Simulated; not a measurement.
# MoS2 (2H (MoS2) bulk type): Wannier functions and tight-binding models

Where do the localised orbitals of MoS2 (2H (MoS2) bulk type) sit, how far are they spread, and how do the settings change that? Plan: PBE, anion s p, 6×6×2; PBE, anion s p, 12×12×2; PBE, anion p, 6×6×2; PBE, metal d and anion p, 6×6×2; PBE, metal d and anion p, disentangled, 6×6×2; PBE, metal d, 6×6×2; r2SCAN, anion s p, 6×6×2; r2SCAN, anion p, 6×6×2 (level, trial orbitals, Wannier mesh).

Computed with an electronic-structure code (plane waves, PAW, unless a step's input says otherwise).

2 further runs of the same task are left out: 2 that didn't finish.

**What was measured.**

“Multiwavelength excitation Raman Scattering Analysis of bulk and 2 dimensional MoS2: Vibrational properties of atomically thin MoS2 layers”, 2015, arxiv:1506.03228 reports, for a bulk crystal of MoS2 at 300 K: band gap 1.3 eV (indirect).

The runs below are set against these values where they give the same quantity.

## (1) The structure to begin with

The structure is hexagonal, space group P6_3/mmc (No. 194). Conventional cell: a = 3.173 Å, b = 3.173 Å, c = 12.436 Å, α = 90.00°, β = 90.00°, γ = 120.00°. Mo (site symmetry -6m2) is surrounded by 6 S at 2.40 Å. S (site symmetry 3m) has 3 Mo at 2.40 Å as nearest neighbours.

Coordinates:

```cif
data_structure
_symmetry_space_group_name_H-M 'P6_3/mmc'
_symmetry_Int_Tables_number 194
_cell_length_a 3.1730
_cell_length_b 3.1730
_cell_length_c 12.4359
_cell_angle_alpha 90.000
_cell_angle_beta 90.000
_cell_angle_gamma 120.000
_cell_volume 108.43
loop_
_atom_site_label
_atom_site_type_symbol
_atom_site_symmetry_multiplicity
_atom_site_Wyckoff_symbol
_atom_site_fract_x
_atom_site_fract_y
_atom_site_fract_z
_atom_site_occupancy
Mo1 Mo 2 c 0.33333 0.66667 0.25000 1
S1 S 4 f 0.66667 0.33333 0.37510 1
```

The cell was relaxed beforehand with r2SCAN+rVV10; those runs aren't shown. No spin polarisation is used; should the compound be magnetic, its bands and low-energy spectrum would differ.

## (2) PBE, anion s p, 6×6×2

Input file input.yaml:

```yaml
crystal:
  lattice:
    - [3.1730199355, 0.0, 0.0]
    - [-1.5865099677, 2.7479158709, 0.0]
    - [0.0, 0.0, 12.4358960534]
  atoms:
    - { symbol: Mo, position: [0.3333333333, 0.6666666667, 0.25] }
    - { symbol: Mo, position: [0.6666666667, 0.3333333333, 0.75] }
    - { symbol: S, position: [0.6666666667, 0.3333333333, 0.375099531] }
    - { symbol: S, position: [0.6666666667, 0.3333333333, 0.124900469] }
    - { symbol: S, position: [0.3333333333, 0.6666666667, 0.875099531] }
    - { symbol: S, position: [0.3333333333, 0.6666666667, 0.624900469] }
kpoints:
  mp_grid: { grid: [9, 9, 2] }
  band_path:
    path:
      - [[0.0, 0.0, 0.0], [0.5, -2.233886039631e-17, 2.586128769775e-18], [0.3333333333333, 0.3333333333333, 1.724085846535e-18], [0.0, 0.0, 0.0], [1.189445851009e-35, -6.768443998235e-36, 0.5], [0.5, -2.238138769216e-17, 0.5], [0.3333333333333, 0.3333333333333, 0.5], [1.189445851009e-35, -6.768443998235e-36, 0.5]]
      - [[0.5, -2.238138769216e-17, 0.5], [0.5, -2.233886039631e-17, 2.586128769775e-18]]
      - [[0.3333333333333, 0.3333333333333, 0.5], [0.3333333333333, 0.3333333333333, 1.724085846535e-18]]
    npoints: 10
hamiltonian:
  xc: pbe
scf:
  occupations: { method: fixed }
  n_extra_bands: 6
output:
  forces: false
  stress: false
  eigenvalues: true
  wannier:
    kmesh: [6, 6, 2]
    projections: [{ species: S, l: s, shell: 3 }, { species: S, l: p, shell: 3 }]
    minimise: true
    write_hr: true
    conv_tol: 1.0e-08
    max_iter: 3000
```

The run is started by

```sh
$ dft run input.yaml --threads 4 --pin off --max-ram 5529MiB --backend cpu --events-out ev --progress --plain --runs-dir out
```

Output:

```text
Warning: RAYON_NUM_THREADS=4 ignored (pool sized by the plan → 4); use --threads N
scf.n_extra_bands = 6 over 26 filled bands (N_el = 52.0): the run solves 32 bands
Engine: dft, aarch64-unknown-linux-gnu
Pseudopotentials: kind: paw
Pseudopotential: Mo, paw, valence charge 14, recommended cutoff 420 eV (normal), Mo.paw
Pseudopotential: S, paw, valence charge 6, recommended cutoff 420 eV (normal), S.paw
Functional definition: PBE
  parameter kappa = 0.804
  parameter beta = 0.06672455060314922
  exchange = pbe_x(kappa = kappa, mu = beta*pi^2/3)
  correlation = pbe_c(beta = beta)
Crystal: 6 atoms, lattice volume = 108.431 Å³
Basis set: ecut = 420 eV, 2105 PW (Γ)
Bands: 32, of which v1, the nominal top of the filled ones, is band 26 counted from 1 (25 counted from 0)
Symmetry: 24 space group operations
Space group: P63/mmc (ITA 194), of the structure as read, at distance tolerance 4.8e-5 Å
k-points: 24 of 162
Non-local potential: Mo, projectors of the file, l = 0: 3, l = 1: 2, l = 2: 2, l = 3: 1
Non-local potential: S, projectors of the file, l = 0: 2, l = 1: 2, l = 2: 2
PAW form: soft (Blöchl's): semilocal exchange-correlation on the pseudo side does not see the compensation charge
PAW one-centre angular grid: Mo, 590 points (default); XC on 64 Gauss nodes
PAW one-centre angular grid: S, 110 points (default); XC on 64 Gauss nodes
Initial density: superposition of atomic densities (neutral atoms: chi_scale 0, normalization atom), corrected by the library's trained network
Initial wavefunctions: pseudopotential atomic-orbital guess
Functional: x = pbe(κ = 0.804, μ = 0.2195149727645171), c = pbe(β = 0.06672455060314922)
SCF iter   1: F=—  HF=-13525.544856 eV  |F-HF|=—  |Δ(HF+E_count)|=         —  Δρ=5.43e-3  dr2=7.02e-3  ethr=1.77e-3  ⟨swp⟩=5.0  Hψ=2792  notcnv=0  defer=72
preconditioner: auto → Resta (q_TF=auto, 2.414 Å⁻¹)  ε∞=8.6  [insulator: Δε(μ)=1.012 eV  Ē_g=7.767 eV  n_scr=26 (ndim 8)  ℏωp=21.4 eV  f_vac=0.022  ε∞_Penn≈8.6]
SCF iter   2: F=—  HF=-13525.554213 eV  |F-HF|=—  |Δ(HF+E_count)|=   9.36e-3  Δρ=3.11e-3  dr2=2.31e-3  ethr=1.35e-5  ⟨swp⟩=2.0  Hψ=1444  notcnv=0  defer=94
SCF iter   3: F=—  HF=-13525.558989 eV  |F-HF|=—  |Δ(HF+E_count)|=   4.78e-3  Δρ=1.92e-4  dr2=3.54e-5  ethr=4.45e-6  ⟨swp⟩=2.0  Hψ=1169  notcnv=0  defer=94
SCF iter   4: F=—  HF=-13525.558997 eV  |F-HF|=—  |Δ(HF+E_count)|=   8.23e-6  Δρ=8.86e-5  dr2=1.20e-5  ethr=6.82e-8  ⟨swp⟩=2.5  Hψ=1286  notcnv=0  defer=41
SCF iter   5: F=—  HF=-13525.559001 eV  |F-HF|=—  |Δ(HF+E_count)|=   3.75e-6  Δρ=4.42e-5  dr2=2.36e-6  ethr=2.30e-8  ⟨swp⟩=2.0  Hψ=1033  notcnv=0  defer=41
SCF iter   6: F=—  HF=-13525.559002 eV  |F-HF|=—  |Δ(HF+E_count)|=   6.44e-7  Δρ=1.83e-5  dr2=4.42e-7  ethr=4.54e-9  ⟨swp⟩=2.2  Hψ=1024  notcnv=0  defer=41
SCF iter   7: F=-13525.559002 eV  HF=-13525.559002 eV  |F-HF|=2.66e-8  |Δ(HF+E_count)|=   2.05e-7  Δρ=4.88e-6  dr2=5.37e-8  ethr=1.92e-10  ⟨swp⟩=8.5  Hψ=2661  notcnv=0
SCF 1 converged in 7 iterations: F = -13525.559002 eV  dr2 = 5.37e-8
NSCF: frozen V_eff on 93 k-points
NSCF: frozen V_eff on 18 k-points
the Wannier pass solved 18 of the 72 points of its mesh, and has the states at the others by symmetry: states obtained by the crystal's operations at points that were solved too leave a residual of 2.83e-13 eV (read by the count's bands and the next), within 8.33e-6 eV
NSCF: frozen V_eff on 18 k-points
the Wannier pass solved 18 of the 72 points of its mesh, and has the states at the others by symmetry: states obtained by the crystal's operations at points that were solved too leave a residual of 5.57e-13 eV (read by the count's bands and the next), within 8.33e-6 eV
SCF converged after 7 iterations
Free energy (F): -13525.559002 eV
Harris-Foulkes:  -13525.559002 eV  (|F-HF|=2.66e-8)
Internal energy: -13525.559002 eV  (E = F + TS)
E sigma→0 (E₀):  -13525.559002 eV
Fermi energy:    10.705178 eV
--- Per-component energies (eV) ---
  E_band       = -322.588350
  E_kinetic    = 1312.577706
  E_local      = -4028.233209  (includes V_loc(G=0)·N_el)
  E_nonlocal   = 398.400026
  E_hartree    = 1555.888893
  E_xc         = -757.264304
  E_vxc        = -810.361227  (∫ρ·V_xc dr)
  E_paw        = -8803.102993  (= ΣΔE_a)
  E_vpaw       = -306.734985  (= ΣTr[D̂ρ^β])
  E_aug_tail   = 0.000075  (compensation charges beyond the density's cutoff)
  E_ewald      = -3203.825196
  E_smearing   = -0.000000  (= −TS)
  E_closure    = 0.000000  (closes the sum)
  Σ components = -13525.559002   (vs F -13525.559002, Δ=0.00e0)
--- Band table (eV; the first three rows and the last of 24) ---
  k-point 0: bands = ["-50.8103", "-50.8103", "-24.9566", "-24.9565", "-24.7408", "-24.7408", "-24.7408", "-24.7408", "-4.2366", "-4.0072", "-2.9833", "-2.6002", "3.8907", "4.8265", "7.3184", "7.3839", "7.3839", "7.3950", "7.3950", "8.4927", "8.4927", "8.5316", "8.5316", "9.4589", "9.6157", "10.7052", "12.8061", "12.8061", "12.8291", "12.8291", "13.0059", "13.0059"]
  k-point 1: bands = ["-50.8103", "-50.8103", "-24.9565", "-24.9565", "-24.7408", "-24.7408", "-24.7408", "-24.7408", "-4.1364", "-4.1364", "-2.7794", "-2.7794", "4.2916", "4.2916", "7.3894", "7.3894", "7.3894", "7.3894", "8.1820", "8.1820", "8.5121", "8.5121", "8.5121", "8.5121", "10.4350", "10.4350", "12.8119", "12.8119", "12.8119", "12.8119", "13.0851", "13.0851"]
  k-point 2: bands = ["-50.8058", "-50.8058", "-24.9475", "-24.9474", "-24.7870", "-24.7870", "-24.7513", "-24.7513", "-4.0524", "-3.8256", "-2.8988", "-2.5360", "4.0975", "5.0252", "6.9463", "6.9904", "7.0157", "7.5702", "7.5894", "7.8802", "8.2101", "8.2558", "8.6697", "9.6148", "9.6386", "10.3578", "12.6098", "12.6201", "12.7200", "12.7918", "12.8546", "12.9687"]
  k-point 23: bands = ["-50.7663", "-50.7663", "-25.0313", "-25.0313", "-24.9861", "-24.9861", "-24.8685", "-24.8685", "-1.9525", "-1.9525", "-1.8804", "-1.8804", "4.5657", "4.5657", "5.3778", "5.3778", "5.9287", "5.9287", "6.3074", "6.3074", "7.2620", "7.2620", "7.8648", "7.8648", "10.0038", "10.0038", "11.7177", "11.7177", "13.0606", "13.0606", "13.6005", "13.6005"]
Wannier search: line search 1 of at most 3000: gauge-dependent spread (as the search counts it) 7.5793767 Å², largest recent change 1.1e0 Å² and fall left 5.8e-2 Å² against conv_tol 1.0e-8 Å², 0 stops escaped
```

Run time: 13 s. Hardware: 4 threads of Arm Neoverse N1, shared host; peak memory 0.47 GiB.

wannier.win, as written (k points left out):

```
! dft wannier90 interface
! projections by site (counted from 0) and shell: 2 3S, 3 3S, 4 3S, 5 3S, 2 3P, 3 3P, 4 3P, 5 3P
! states of the run's bands (counted from 1): 9-12, combinations of 13-34
! their least projectability: 0.7767
num_bands = 16
num_wann  = 16
num_iter  = 2000
conv_tol = 1e-8
conv_window = 5
guiding_centres = true
write_hr = true

begin unit_cell_cart
Ang
  3.17301993552456  -2.8867490431835776e-11  0.0
  -1.58650996773728  2.747915870893164  0.0
  0.0  0.0  12.4358960534
end unit_cell_cart

begin atoms_frac
Mo  0.3333333333333333  0.6666666666666666  0.25
Mo  0.6666666666666666  0.3333333333333333  0.75
S  0.6666666666666666  0.3333333333333333  0.375099531
S  0.6666666666666666  0.3333333333333333  0.124900469
S  0.3333333333333333  0.6666666666666666  0.875099531
S  0.3333333333333333  0.6666666666666666  0.624900469
end atoms_frac

mp_grid = 6 6 2
```

wannier.win names the bands that the functions span: 9-12, combinations of 13-34 (counted from 1; 26 are filled). Combinations are drawn from entangled bands, so such a model needn't follow any one band.

The head of wannier.spreads.toml:

```toml
omega_i_ang2 = 21.781590947677387
omega_d_ang2 = 0.033312695837436984
omega_od_ang2 = 4.138889696298799
omega_total_ang2 = 25.953793339813622
least_projectability = 0.7767292003833732
b_vectors_match_mmn = true
n_iter = 42
converged = true
rejected_fitted_steps = 0
```

The functions (centres in Å, on-site energies from the top of the filled bands):

| n | x | y | z | spread (Å²) | on-site (eV) | nearest atoms | distance (Å) |
| --- | --- | --- | --- | --- | --- | --- | --- |
| 1 | 1.587 | 0.916 | 5.041 | 1.539 | -6.214 | S3 | 0.38 |
| 2 | 1.587 | 0.916 | 1.177 | 1.539 | -6.214 | S4 | 0.38 |
| 3 | 0.000 | 1.832 | 11.259 | 1.539 | -6.214 | S5 | 0.38 |
| 4 | 0.000 | 1.832 | 7.395 | 1.539 | -6.214 | S6 | 0.38 |
| 5 | 2.007 | 1.159 | 4.286 | 1.650 | -5.999 | S3 | 0.62 |
| 6 | 1.166 | 1.159 | 4.286 | 1.650 | -5.999 | S3 | 0.62 |
| 7 | 1.587 | 0.430 | 4.286 | 1.650 | -5.999 | S3 | 0.62 |
| 8 | 2.007 | 1.159 | 1.932 | 1.650 | -5.999 | S4 | 0.62 |
| 9 | 1.166 | 1.159 | 1.932 | 1.650 | -5.999 | S4 | 0.62 |
| 10 | 1.587 | 0.430 | 1.932 | 1.650 | -5.999 | S4 | 0.62 |
| 11 | -0.421 | 1.589 | 10.504 | 1.650 | -5.999 | S5 | 0.62 |
| 12 | 0.421 | 1.589 | 10.504 | 1.650 | -5.999 | S5 | 0.62 |
| 13 | 0.000 | 2.318 | 10.504 | 1.650 | -5.999 | S5 | 0.62 |
| 14 | 0.421 | 1.589 | 8.150 | 1.650 | -5.999 | S6 | 0.62 |
| 15 | -0.421 | 1.589 | 8.150 | 1.650 | -5.999 | S6 | 0.62 |
| 16 | 0.000 | 2.318 | 8.150 | 1.650 | -5.999 | S6 | 0.62 |

The largest hoppings ⟨m, 0|H|n, R⟩, one of each Hermitian pair (signs follow the phases of the functions):

| m | n | R | distance (Å) | t (eV) |
| --- | --- | --- | --- | --- |
| 15 | 16 | 0 0 0 | 0.84 | 2.351 |
| 12 | 13 | 0 0 0 | 0.84 | -2.351 |
| 5 | 6 | 0 0 0 | 0.84 | -2.351 |
| 8 | 10 | 0 0 0 | 0.84 | 2.351 |
| 11 | 12 | 0 0 0 | 0.84 | 2.351 |
| 8 | 9 | 0 0 0 | 0.84 | 2.351 |
| 6 | 7 | 0 0 0 | 0.84 | -2.351 |
| 14 | 15 | 0 0 0 | 0.84 | 2.351 |

Interpolated bands at the corners of the path, eV from the top of the filled bands (the lowest 8 left out):

| point | e9 | e10 | e11 | e12 | e13 | e14 | e15 | e16 |
| --- | --- | --- | --- | --- | --- | --- | --- | --- |
| Γ | -0.49 | -0.49 | -0.34 | -0.34 | 0.07 | 0.07 | 0.23 | 0.23 |
| M | -4.85 | -4.04 | -3.10 | -2.86 | -2.59 | -2.44 | -1.74 | -1.57 |
| K | -4.89 | -4.66 | -4.17 | -4.17 | -3.72 | -3.72 | -2.61 | -2.61 |
| Γ | -0.49 | -0.49 | -0.34 | -0.34 | 0.07 | 0.07 | 0.23 | 0.23 |
| A | -0.42 | -0.42 | -0.42 | -0.42 | 0.16 | 0.16 | 0.16 | 0.16 |
| L | -4.43 | -4.43 | -2.99 | -2.99 | -2.55 | -2.55 | -1.66 | -1.66 |
| H | -4.77 | -4.77 | -4.36 | -4.36 | -3.44 | -3.44 | -2.75 | -2.75 |
| A | -0.42 | -0.42 | -0.42 | -0.42 | 0.16 | 0.16 | 0.16 | 0.16 |
| L | -4.43 | -4.43 | -2.99 | -2.99 | -2.55 | -2.55 | -1.66 | -1.66 |
| M | -4.85 | -4.04 | -3.10 | -2.86 | -2.59 | -2.44 | -1.74 | -1.57 |
| H | -4.77 | -4.77 | -4.36 | -4.36 | -3.44 | -3.44 | -2.75 | -2.75 |
| K | -4.89 | -4.66 | -4.17 | -4.17 | -3.72 | -3.72 | -2.61 | -2.61 |

Along the path each interpolated band stays within 0.01, 0.01, 0.01, 0.01, 0.26, 0.41, 0.26, 0.27, 0.49, 0.49, 0.70, 0.70 and so on, 0.43 at most for the rest, eV of the nearest computed level, from the lowest band up.

## (3) PBE, anion s p, 12×12×2

input.yaml: that of step 2 with these lines changed.

```diff
@@ -30,3 +30,3 @@
   wannier:
-    kmesh: [6, 6, 2]
+    kmesh: [12, 12, 2]
     projections: [{ species: S, l: s, shell: 3 }, { species: S, l: p, shell: 3 }]
@@ -36 +36,5 @@
     max_iter: 3000
+  write_density: true
+  write_potential: true
+  elf: true
+  volumetric_format: npy
```

The run is started by

```sh
$ dft run input.yaml --threads 4 --pin off --max-ram 5529MiB --backend cpu --events-out ev --progress --plain --runs-dir out
```

Output, shortened:

```text
Warning: RAYON_NUM_THREADS=4 ignored (pool sized by the plan → 4); use --threads N
scf.n_extra_bands = 6 over 26 filled bands (N_el = 52.0): the run solves 32 bands
[...]
[... 4 set-up lines as earlier in the session ...]
[...]
Crystal: 6 atoms, lattice volume = 108.431 Å³
[...]
SCF converged after 7 iterations
Free energy (F): -13525.559002 eV
[...]
E sigma→0 (E₀):  -13525.559002 eV
Fermi energy:    10.705178 eV
[...]
--- Band table (eV; the first three rows and the last of 24) ---
[...]
Wannier search: line search 1 of at most 3000: gauge-dependent spread (as the search counts it) 7.8497047 Å², largest recent change 1.2e0 Å² and fall left 2.2e-2 Å² against conv_tol 1.0e-8 Å², 0 stops escaped
```

It took 25 s on 4 threads of Arm Neoverse N1, shared host; peak memory 0.87 GiB.

wannier.win names the bands that the functions span: 9-12, combinations of 13-34 (counted from 1; 26 are filled). Combinations are drawn from entangled bands, so such a model needn't follow any one band.

The head of wannier.spreads.toml:

```toml
omega_i_ang2 = 24.399399159002314
omega_d_ang2 = 0.03344401301215626
omega_od_ang2 = 4.084505462054316
omega_total_ang2 = 28.517348634068785
least_projectability = 0.7755019264034206
b_vectors_match_mmn = true
n_iter = 45
converged = true
rejected_fitted_steps = 2
```

The functions (centres in Å, on-site energies from the top of the filled bands):

| n | x | y | z | spread (Å²) | on-site (eV) | nearest atoms | distance (Å) |
| --- | --- | --- | --- | --- | --- | --- | --- |
| 1 | 1.166 | 1.159 | 4.287 | 1.833 | -6.046 | S3 | 0.62 |
| 2 | 1.166 | 1.159 | 1.931 | 1.833 | -6.046 | S4 | 0.62 |
| 3 | -0.421 | 1.589 | 10.505 | 1.833 | -6.046 | S5 | 0.62 |
| 4 | -0.421 | 1.589 | 8.149 | 1.833 | -6.046 | S6 | 0.62 |
| 5 | 1.587 | 0.916 | 5.042 | 1.631 | -6.099 | S3 | 0.38 |
| 6 | 2.007 | 1.159 | 4.287 | 1.833 | -6.046 | S3 | 0.62 |
| 7 | 1.587 | 0.430 | 4.287 | 1.833 | -6.046 | S3 | 0.62 |
| 8 | 1.587 | 0.916 | 1.176 | 1.631 | -6.099 | S4 | 0.38 |
| 9 | 2.007 | 1.159 | 1.931 | 1.833 | -6.046 | S4 | 0.62 |
| 10 | 1.587 | 0.430 | 1.931 | 1.833 | -6.046 | S4 | 0.62 |
| 11 | 0.000 | 1.832 | 11.260 | 1.631 | -6.099 | S5 | 0.38 |
| 12 | 0.421 | 1.589 | 10.505 | 1.833 | -6.046 | S5 | 0.62 |
| 13 | 0.000 | 2.318 | 10.505 | 1.833 | -6.046 | S5 | 0.62 |
| 14 | 0.000 | 1.832 | 7.394 | 1.631 | -6.099 | S6 | 0.38 |
| 15 | 0.421 | 1.589 | 8.149 | 1.833 | -6.046 | S6 | 0.62 |
| 16 | 0.000 | 2.318 | 8.149 | 1.833 | -6.046 | S6 | 0.62 |

Along the path each interpolated band stays within 0.00, 0.00, 0.00, 0.00, 0.28, 0.43, 0.30, 0.30, 0.69, 0.69, 0.56, 0.56 and so on, 0.48 at most for the rest, eV of the nearest computed level, from the lowest band up.

(Part 1 of 4 ends here.)
